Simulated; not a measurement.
# CdPdF6 (database structure): how the settings move a single-point run

How sensitive is a single-point run of CdPdF6 (database structure) to its settings? A reference run comes first, then four runs with altered input.

Method: reference: DFT r2SCAN, plane waves, PAW, scalar-relativistic, no spin polarisation.

**1. The system as given**

It takes space group R-3 (No. 148, trigonal). Conventional cell: a = 5.151 Å, b = 5.151 Å, c = 14.590 Å, α = 90.00°, β = 90.00°, γ = 120.00°. F (site symmetry 1) has 1 Pd at 2.10 Å and 1 Cd at 2.11 Å as nearest neighbours. Cd (site symmetry -3) is surrounded by 6 F at 2.11 Å. Around Pd (site symmetry -3) lie 6 F at 2.10 Å.

Coordinates:

```xyz
8
Lattice="5.1505 0.0000 0.0000 -2.5753 4.4605 0.0000 -2.5753 1.4868 4.8633" Properties=species:S:1:pos:R:3 pbc="T T T"
F    -0.8601    1.4868    3.6523
F     1.7177    2.9722    3.6523
F    -0.8576    4.4620    3.6523
F     0.8601    4.4605    1.2110
F    -1.7177    2.9752    1.2110
F     0.8576    1.4853    1.2110
Cd    0.0000    2.9737    2.4316
Pd    0.0000    0.0000    0.0000
```

**2. The reference run**

input.yaml reads:

```yaml
crystal:
  lattice:
    - [5.150545, 0.0, 0.0]
    - [-2.575272, 4.460504, 0.0]
    - [-2.575272, 1.486835, 4.86328]
  atoms:
    - { symbol: F, position: [0.25, 0.083, 0.751] }
    - { symbol: F, position: [0.917, 0.416, 0.751] }
    - { symbol: F, position: [0.584, 0.75, 0.751] }
    - { symbol: F, position: [0.75, 0.917, 0.249] }
    - { symbol: F, position: [0.083, 0.584, 0.249] }
    - { symbol: F, position: [0.416, 0.25, 0.249] }
    - { symbol: Cd, position: [0.5, 0.5, 0.5] }
    - { symbol: Pd, position: [0.0, 0.0, 0.0] }
  symmetry: { tolerance: 0.0003 }
kpoints:
  mp_grid: { grid: [4, 4, 4], shift: [0, 0, 0] }
magnetization:
  spin_polarized: false
scf:
  occupations: { method: fermi_dirac }
hamiltonian:
  pseudopotentials: { kind: paw }
  xc: r2scan
basis:
  ecutwfc: 500
output:
  forces: true
  stress: true
  eigenvalues: true
  write_density: true
  write_potential: true
  elf: true
  volumetric_format: npy
```

Command:

```bash
> dft run input.yaml --threads 1 --pin off --max-ram 2560MiB --backend cpu --events-out ev --progress --plain --runs-dir out
```

The log of the run, cut to the lines that bear on the results:

```text
Warning: RAYON_NUM_THREADS=1 ignored (pool sized by the plan → 1); use --threads N
[...]
Pseudopotentials: kind: paw
Pseudopotential: F, paw, valence charge 7, recommended cutoff 500 eV (meta_gga), F.paw
Pseudopotential: Cd, paw, valence charge 20, recommended cutoff 500 eV (meta_gga), Cd.paw
Pseudopotential: Pd, paw, valence charge 18, recommended cutoff 500 eV (meta_gga), Pd.paw
Functional definition: r2SCAN
[...]
Crystal: 8 atoms, lattice volume = 111.729 Å³
Basis set: ecut = 500 eV, 2843 PW (Γ), exchange–correlation on 160×160×180 points (64 copies of the dense FFT grid, shifted against one another)
Bands: 48, of which v1, the nominal top of the filled ones, is band 40 counted from 1 (39 counted from 0)
Symmetry: 6 space group operations
Space group: R-3 (ITA 148), of the structure as read, at distance tolerance 1.4e-3 Å
k-points: 14 of 64
[...]
SCF iter   1: F=—  HF=-20108.233997 eV  |F-HF|=—  |Δ(HF+E_count)|=         —  Δρ=1.93e-2  dr2=4.30e-1  dr2_τ=3.77e-1  ethr=1.77e-3  ⟨swp⟩=5.9  Hψ=2582  notcnv=0  defer=7
[...]
SCF iter   8: F=-20108.303557 eV  HF=-20108.303557 eV  |F-HF|=2.12e-8  |Δ(HF+E_count)|=   1.13e-7  Δρ=8.31e-6  dr2=7.23e-8  dr2_τ=4.10e-9  ethr=1.25e-10  ⟨swp⟩=13.1  Hψ=4413  notcnv=0
[...]
SCF converged after 8 iterations
Free energy (F): -20108.303557 eV
[...]
E sigma→0 (E₀):  -20108.301784 eV
Entropy (-TS):   -0.003547 eV (-0.443 meV/atom)
Fermi energy:    3.305351 eV
[...]
--- Forces (eV/Å), atoms counted from 1 ---
  atom   1  F     -2.08103657    -0.53561360     1.62922088
  atom   2  F      1.50437340    -1.53442371     1.62922079
  atom   3  F      0.57666334     2.07003747     1.62922070
  atom   4  F      2.08103657     0.53561360    -1.62922088
  atom   5  F     -1.50437340     1.53442371    -1.62922079
  atom   6  F     -0.57666334    -2.07003747    -1.62922070
  atom   7  Cd     0.00000000     0.00000000     0.00000000
  atom   8  Pd     0.00000000     0.00000000     0.00000000
[...]
--- Stress (GPa, compression-positive) ---
       -7.424583       0.000001       0.000000
       -0.000001      -7.424583       0.000000
        0.000000       0.000000      -6.554975
  P = ⅓ Tr σ = -7.1347 GPa (-71.347 kbar)
--- Band table (eV; the first three rows and the last of 14) ---
[...]
```

Run time: 14 s. Hardware: 1 thread of Arm Neoverse V2, shared host; peak memory 0.7 GiB.

**3. Changing settings: dr2_threshold 1.0e-06, xc rpbe, ecutrho_ratio 4**

Changes to input.yaml since step 2:

```diff
@@ -21,7 +21,9 @@
   occupations: { method: fermi_dirac }
+  convergence: { dr2_threshold: 1.0e-06 }
 hamiltonian:
   pseudopotentials: { kind: paw }
-  xc: r2scan
+  xc: rpbe
 basis:
   ecutwfc: 500
+  ecutrho_ratio: 4
 output:
@@ -30,5 +32 @@
   eigenvalues: true
-  write_density: true
-  write_potential: true
-  elf: true
-  volumetric_format: npy
```

Command:

```bash
> dft run input.yaml --threads 1 --pin off --max-ram 2560MiB --backend cpu --events-out ev --progress --plain --runs-dir out
```

The log of the run, cut to the lines that bear on the results:

```text
Warning: scf.convergence.dr2_threshold = 1e-6 eV is looser than this run's default, which is 1e-7 eV or tighter. The error in the forces grows as the threshold's square root, so leave the key out unless less accurate forces are enough
Warning: output.stress: scf.convergence.dr2_threshold = 1e-6 eV is looser than the 8e-10 eV advised for a printed stress (1e-10 eV for each atom of the cell: 8). What an SCF threshold leaves in a stress goes as its square root, and in the free energy as the threshold itself, and one [...]
Warning: RAYON_NUM_THREADS=1 ignored (pool sized by the plan → 1); use --threads N
[...]
[... 1 set-up line as earlier in the session ...]
Pseudopotential: F, paw, valence charge 7, recommended cutoff 420 eV (normal), F.paw
Pseudopotential: Cd, paw, valence charge 20, recommended cutoff 420 eV (normal), Cd.paw
Pseudopotential: Pd, paw, valence charge 18, recommended cutoff 420 eV (normal), Pd.paw
Functional definition: RPBE
[...]
Crystal: 8 atoms, lattice volume = 111.729 Å³
Basis set: ecut = 500 eV, 2843 PW (Γ), exchange–correlation on 80×80×90 points (8 copies of the dense FFT grid, shifted against one another)
[...]
k-points: 14 of 64
[...]
SCF iter   1: F=—  HF=-20101.154359 eV  |F-HF|=—  |Δ(HF+E_count)|=         —  Δρ=6.10e-3  dr2=3.15e-2  ethr=1.77e-3  ⟨swp⟩=6.0  Hψ=2628  notcnv=0  defer=6
[...]
SCF iter   7: F=-20101.150619 eV  HF=-20101.150618 eV  |F-HF|=7.76e-7  |Δ(HF+E_count)|=   1.46e-5  Δρ=1.52e-5  dr2=2.81e-7  ethr=1.25e-9  ⟨swp⟩=5.1  Hψ=2669  notcnv=0
[...]
SCF converged after 7 iterations
Free energy (F): -20101.150619 eV
[...]
E sigma→0 (E₀):  -20101.145280 eV
Entropy (-TS):   -0.010678 eV (-1.335 meV/atom)
Fermi energy:    3.964675 eV
[...]
--- Forces (eV/Å), atoms counted from 1 ---
  atom   1  F     -1.81211240    -0.74360322     1.51905149
  atom   2  F      1.55003560    -1.19753373     1.51905139
  atom   3  F      0.26207696     1.94113711     1.51905132
  atom   4  F      1.81211240     0.74360322    -1.51905149
  atom   5  F     -1.55003560     1.19753373    -1.51905139
  atom   6  F     -0.26207696    -1.94113711    -1.51905132
  atom   7  Cd     0.00000000    -0.00000000     0.00000000
  atom   8  Pd     0.00000000     0.00000000     0.00000000
[...]
--- Stress (GPa, compression-positive) ---
        1.566745      -0.000003       0.000000
        0.000003       1.566745       0.000000
        0.000000       0.000000       2.241646
  P = ⅓ Tr σ = 1.7917 GPa (17.917 kbar)
--- Band table (eV; the first three rows and the last of 14) ---
[...]
```

Wall time 4.8 s (1 thread of Arm Neoverse V2, shared host); peak memory 0.42 GiB.

After a change of functional the difference of the totals has no physical meaning; the pressure goes from -7.1 to 1.8 GPa, the gap on the mesh goes from 1.24 to 0.97 eV and the largest force goes from 2.70 to 2.48 eV/Å. The numerical grids changed too.

**4. Changed: dispersion d4, xc_grid 1**

Changes to input.yaml since step 2:

```diff
@@ -24,4 +24,6 @@
   xc: r2scan
+  dispersion: d4
 basis:
   ecutwfc: 500
+  xc_grid: 1
 output:
@@ -30,5 +32 @@
   eigenvalues: true
-  write_density: true
-  write_potential: true
-  elf: true
-  volumetric_format: npy
```

Command:

```bash
> dft run input.yaml --threads 1 --pin off --max-ram 2560MiB --backend cpu --events-out ev --progress --plain --runs-dir out
```

The log of the run:

```text
Warning: RAYON_NUM_THREADS=1 ignored (pool sized by the plan → 1); use --threads N
Engine: dft, aarch64-unknown-linux-gnu
[... 5 set-up lines as earlier in the session ...]
  parameter k0 = 0.174
  parameter k1 = 0.065
  parameter a1 = 4.9479
  exchange = r2scan_x(k0 = k0, k1 = k1, a1 = a1)
  correlation = r2scan_c
Crystal: 8 atoms, lattice volume = 111.729 Å³
Basis set: ecut = 500 eV, 2843 PW (Γ)
Bands: 48, of which v1, the nominal top of the filled ones, is band 40 counted from 1 (39 counted from 0)
[... 2 set-up lines as earlier in the session ...]
k-points: 14 of 64
Non-local potential: F, projectors of the file, l = 0: 2, l = 1: 2, l = 2: 1
Non-local potential: Cd, projectors of the file, l = 0: 3, l = 1: 2, l = 2: 2, l = 3: 1
Non-local potential: Pd, projectors of the file, l = 0: 2, l = 1: 2, l = 2: 2, l = 3: 1
PAW form: soft (Blöchl's): semilocal exchange-correlation on the pseudo side does not see the compensation charge
PAW frozen core: F, regenerated for the run's functional (the file was generated under x = pbe(κ = 0.804, μ = 0.2195149727645171), c = pbe(β = 0.06672455060314922))
PAW frozen core: Cd, regenerated for the run's functional (the file was generated under x = pbe(κ = 0.804, μ = 0.2195149727645171), c = pbe(β = 0.06672455060314922))
PAW frozen core: Pd, regenerated for the run's functional (the file was generated under x = pbe(κ = 0.804, μ = 0.2195149727645171), c = pbe(β = 0.06672455060314922))
PAW one-centre angular grid: F, 302 points (default); XC on 160 Gauss nodes
PAW one-centre angular grid: Cd, 590 points (default); XC on 160 Gauss nodes
PAW one-centre angular grid: Pd, 590 points (default); XC on 160 Gauss nodes
Initial density: superposition of atomic densities (neutral atoms: chi_scale 0, normalization atom), corrected by the library's trained network
Initial wavefunctions: pseudopotential atomic-orbital guess
Functional: x = r2scan, c = r2scan; τ floored in thin density (d = 2e-4 eV/Å³)
SCF iter   1: F=—  HF=-20108.658384 eV  |F-HF|=—  |Δ(HF+E_count)|=         —  Δρ=1.93e-2  dr2=4.30e-1  dr2_τ=3.77e-1  ethr=1.77e-3  ⟨swp⟩=5.9  Hψ=2582  notcnv=0  defer=7
preconditioner: auto → Resta (q_TF=auto, 2.581 Å⁻¹)  ε∞=4.2  [insulator: Δε(μ)=1.347 eV  Ē_g=15.658 eV  σ=0.100 eV  W_gap=1.00  n_scr=32 (ndim 8)  ℏωp=28.1 eV  f_vac=0.200  D(μ)=0.03/eV (n_scr^D=0)  ε∞_Penn≈4.2]
SCF iter   2: F=—  HF=-20108.753427 eV  |F-HF|=—  |Δ(HF+E_count)|=   9.50e-2  Δρ=1.48e-2  dr2=2.28e-1  dr2_τ=4.09e-2  ethr=5.38e-4  ⟨swp⟩=3.9  Hψ=1430  notcnv=0  defer=17
SCF iter   3: F=—  HF=-20108.725501 eV  |F-HF|=—  |Δ(HF+E_count)|=   2.79e-2  Δρ=4.17e-3  dr2=7.18e-3  dr2_τ=1.50e-3  ethr=2.85e-4  ⟨swp⟩=2.0  Hψ=748  notcnv=0  defer=3
automatic band count: iteration 3 solves 47 bands in place of 48: the levels show a gap, and the empty bands left out lie too high to hold charge; the band table lists the bands solved (type scf.n_extra_bands for more)
SCF iter   4: F=—  HF=-20108.727051 eV  |F-HF|=—  |Δ(HF+E_count)|=   1.55e-3  Δρ=9.92e-4  dr2=8.61e-4  dr2_τ=1.01e-4  ethr=8.97e-6  ⟨swp⟩=2.0  Hψ=1266  notcnv=0  defer=3
SCF iter   5: F=—  HF=-20108.726960 eV  |F-HF|=—  |Δ(HF+E_count)|=   9.06e-5  Δρ=4.16e-4  dr2=9.35e-5  dr2_τ=8.45e-6  ethr=1.08e-6  ⟨swp⟩=2.9  Hψ=1237  notcnv=0  defer=3
SCF iter   6: F=—  HF=-20108.727162 eV  |F-HF|=—  |Δ(HF+E_count)|=   2.01e-4  Δρ=9.50e-5  dr2=5.74e-6  dr2_τ=9.36e-7  ethr=1.17e-7  ⟨swp⟩=2.0  Hψ=1140  notcnv=0  defer=3
SCF iter   7: F=—  HF=-20108.727167 eV  |F-HF|=—  |Δ(HF+E_count)|=   4.91e-6  Δρ=3.23e-5  dr2=5.63e-7  dr2_τ=3.59e-8  ethr=7.17e-9  ⟨swp⟩=2.0  Hψ=988  notcnv=0  defer=3
SCF iter   8: F=-20108.727167 eV  HF=-20108.727167 eV  |F-HF|=1.37e-8  |Δ(HF+E_count)|=   3.09e-8  Δρ=8.28e-6  dr2=7.17e-8  dr2_τ=4.06e-9  ethr=1.25e-10  ⟨swp⟩=7.1  Hψ=2539  notcnv=0
WARN: dispersion: an atom stands within reach of a switch of its C6 between two reference coordination numbers of its element: through that C6 alone, e_disp changes by 0.025 eV or more while the distances to its neighbours run over a stretch of 0.05 Å that contains this geometry (sites counted from 0 in the run's list of atoms or, in a supercell that it derives, in that cell's: here a list of 8) — site 7 (Pd): coordination number 3.651 (about 3.36 to 3.94 with every neighbour 0.05 Å farther or nearer), switch near 3.725 between the references 1.828 (weight 0.97) and 5.622 (weight 0.03), e_disp changing by some 0.03 eV. This is how the published method behaves, and the energy and the forces stay consistent. Where you compare this geometry's total energy with another's, compare their components.e_disp too, and, where the geometries are yours to choose, keep both on one side of the switch, which a site's coordination number tells: a relaxation that ends in reach of it can search the other side under relax.adjacent_minimum: search, except where no move that the cell, the constraints and the symmetry allow carries the atom there
SCF 1 converged in 8 iterations: F = -20108.727167 eV  dr2 = 7.17e-8
SCF converged after 8 iterations
Free energy (F): -20108.727167 eV
Harris-Foulkes:  -20108.727167 eV  (|F-HF|=1.37e-8)
Internal energy: -20108.723619 eV  (E = F + TS)
E sigma→0 (E₀):  -20108.725393 eV
Entropy (-TS):   -0.003548 eV (-0.443 meV/atom)
Fermi energy:    3.305556 eV
--- Per-component energies (eV) ---
  E_band       = -1246.405129
  E_kinetic    = 2241.731774
  E_local      = -10178.540072  (includes V_loc(G=0)·N_el)
  E_nonlocal   = 691.881751
  E_hartree    = 4195.934834
  E_xc         = -794.768168
  E_vxc        = -1160.903310  (∫ρ·V_xc dr)
  E_paw        = -9091.150305  (= ΣΔE_a)
  E_vpaw       = -1316.729591  (= ΣTr[D̂ρ^β])
  E_aug_tail   = 0.006360  (compensation charges beyond the density's cutoff)
  E_vtau       = 84.250652  (kinetic-family band-sum trace: ∫τ·v_τ [+ j·A + Jᵃ·Aᵃ] dr)
  E_ewald      = -7172.193945
  E_disp       = -0.420641  (pairwise vdW)
  E_core_change = -1.205206  (= ΣΔE_core)
  E_smearing   = -0.003548  (= −TS)
  E_closure    = -0.000000  (closes the sum)
  Σ components = -20108.727167   (vs F -20108.727167, Δ=0.00e0)
--- Forces (eV/Å), atoms counted from 1 ---
  atom   1  F     -2.05471672    -0.53254893     1.60481629
  atom   2  F      1.48855939    -1.51316238     1.60481620
  atom   3  F      0.56615750     2.04571147     1.60481611
  atom   4  F      2.05471672     0.53254893    -1.60481629
  atom   5  F     -1.48855939     1.51316238    -1.60481620
  atom   6  F     -0.56615750    -2.04571147    -1.60481611
  atom   7  Cd     0.00000000     0.00000000     0.00000000
  atom   8  Pd    -0.00000000    -0.00000000     0.00000000
  max |Σ_I F_I| component: 6.66e-16 eV/Å
--- Stress (GPa, compression-positive) ---
       -7.775571       0.000001       0.000000
       -0.000001      -7.775571       0.000000
        0.000000       0.000000      -6.907921
  P = ⅓ Tr σ = -7.4864 GPa (-74.864 kbar)
--- Band table (eV; the first three rows and the last of 14) ---
  k-point 0: bands = ["-98.4393", "-84.6773", "-58.6536", "-58.6536", "-58.6250", "-49.4246", "-49.4173", "-49.4173", "-19.5909", "-19.1692", "-19.1692", "-19.1099", "-19.0258", "-19.0258", "-3.3894", "-3.3894", "-2.4810", "-2.4544", "-2.4544", "-1.7032", "-0.7420", "-0.7420", "-0.6866", "-0.6866", "-0.5665", "-0.2163", "-0.1101", "-0.1101", "0.3603", "0.6982", "1.2361", "1.2361", "1.5448", "1.5748", "1.5748", "1.5956", "1.5956", "2.0278", "2.6645", "2.6645", "4.4629", "4.4629", "8.8051", "14.7780", "14.8959", "16.6409", "16.6409"]
  k-point 1: bands = ["-98.4393", "-84.6773", "-58.6536", "-58.6536", "-58.6250", "-49.4246", "-49.4173", "-49.4173", "-19.5234", "-19.1831", "-19.1492", "-19.1492", "-19.0466", "-19.0466", "-3.2613", "-3.2613", "-2.3804", "-2.3804", "-2.3693", "-1.5607", "-1.5411", "-1.5411", "-0.7288", "-0.5776", "-0.5776", "-0.3811", "0.4670", "0.4681", "0.4681", "0.7241", "1.1949", "1.1949", "1.3011", "1.5394", "1.5394", "1.8119", "1.8119", "2.0706", "2.5964", "2.5964", "4.2516", "4.2516", "9.4884", "13.1049", "15.9061", "16.7266", "16.7266"]
  k-point 2: bands = ["-98.4393", "-84.6773", "-58.6536", "-58.6536", "-58.6250", "-49.4246", "-49.4173", "-49.4173", "-19.3656", "-19.3465", "-19.1091", "-19.1091", "-19.0874", "-19.0874", "-3.0778", "-3.0778", "-2.2896", "-2.2896", "-2.2691", "-2.0115", "-2.0115", "-1.1022", "-1.0591", "-0.7047", "-0.6822", "-0.6822", "0.6223", "0.6966", "0.7656", "0.7656", "1.1318", "1.3317", "1.3317", "1.4749", "1.4749", "2.0785", "2.1144", "2.1144", "2.4211", "2.4211", "4.0058", "4.0058", "10.8834", "11.4120", "16.2115", "16.7442", "16.9202"]
  k-point 13: bands = ["-98.4393", "-84.6773", "-58.6536", "-58.6536", "-58.6250", "-49.4246", "-49.4173", "-49.4173", "-19.3518", "-19.2275", "-19.1773", "-19.1551", "-19.1017", "-19.0907", "-3.2412", "-3.1986", "-2.4060", "-2.3343", "-2.2837", "-2.1671", "-1.4333", "-1.0417", "-0.9282", "-0.6305", "-0.5150", "-0.3745", "0.3726", "0.5276", "0.7539", "0.8690", "1.0993", "1.1150", "1.2163", "1.2788", "1.4029", "1.8535", "2.1398", "2.1918", "2.3633", "2.5421", "3.9890", "4.2722", "11.2350", "12.7795", "14.4582", "15.1270", "15.2922"]
```

It took 8.4 s on 1 thread of Arm Neoverse V2, shared host; peak memory 0.43 GiB.

The energy moves by -53.0 meV/atom, nearly all of it the dispersion term itself (-52.6 meV/atom); that offset belongs to the model and is no gain or loss of stability; the pressure goes from -7.1 to -7.5 GPa and the largest force goes from 2.70 to 2.66 eV/Å.

(Part 1 of 2 ends here.)
